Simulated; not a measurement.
# Pa under changes of volume

One of the cells (25.441 Å³/atom); the others are scaled copies at fixed shape and fractional positions:

```
CELL_PARAMETERS angstrom
-1.97550 1.97550 1.62972
1.97550 -1.97550 1.62972
1.97550 1.97550 -1.62972
ATOMIC_POSITIONS crystal
Pa 0.00000 0.00000 0.00000
```

- Program: an electronic-structure code
- Functional: LDA
- Potentials or basis: all-electron LAPW, scalar-relativistic
- Basis error allowed: 0.001 eV/atom
- k mesh: 11 × 11 × 11
- Occupations: methfessel-paxton, width 0.1 eV
- Spin: no spin polarisation

```csv
volume (Å³/atom),energy over the lowest point (meV/atom),pressure (GPa)
23.944,0.00,-4.4
24.443,16.84,-6.3
24.942,?,?
25.441,67.03,-9.7
25.939,99.53,-11.2
26.438,136.39,-12.5
```

Problem. What does the run at 24.942 Å³/atom give?

Solution. Energy over the lowest point 39.34 meV/atom; pressure -8.1 GPa.

Worked out: A Birch-Murnaghan fit of order 3 (a polynomial in V^(-2/3)) to the other rows has no minimum within the range. It gives 39.33 meV/atom at 24.942 Å³/atom, against the run's 39.34, and -dE/dV = -8.1 GPa, against -8.1.

Energies are extrapolated to zero smearing.

Caveats: an open f shell can end in a state above the lowest.

Run times: 6 timed runs behind this (LDA single point) took 10 to 13 s of wall time each (median 11 s), on 2 threads of Intel Xeon Platinum 8259CL (Skylake/Cascade Lake). Launch command: `dft run input.yaml --threads 2 --pin off --max-ram 6144MiB --backend cpu --events-out ev --progress --plain --runs-dir out`. The hosts were shared, so the times are rough. The program was a development build.
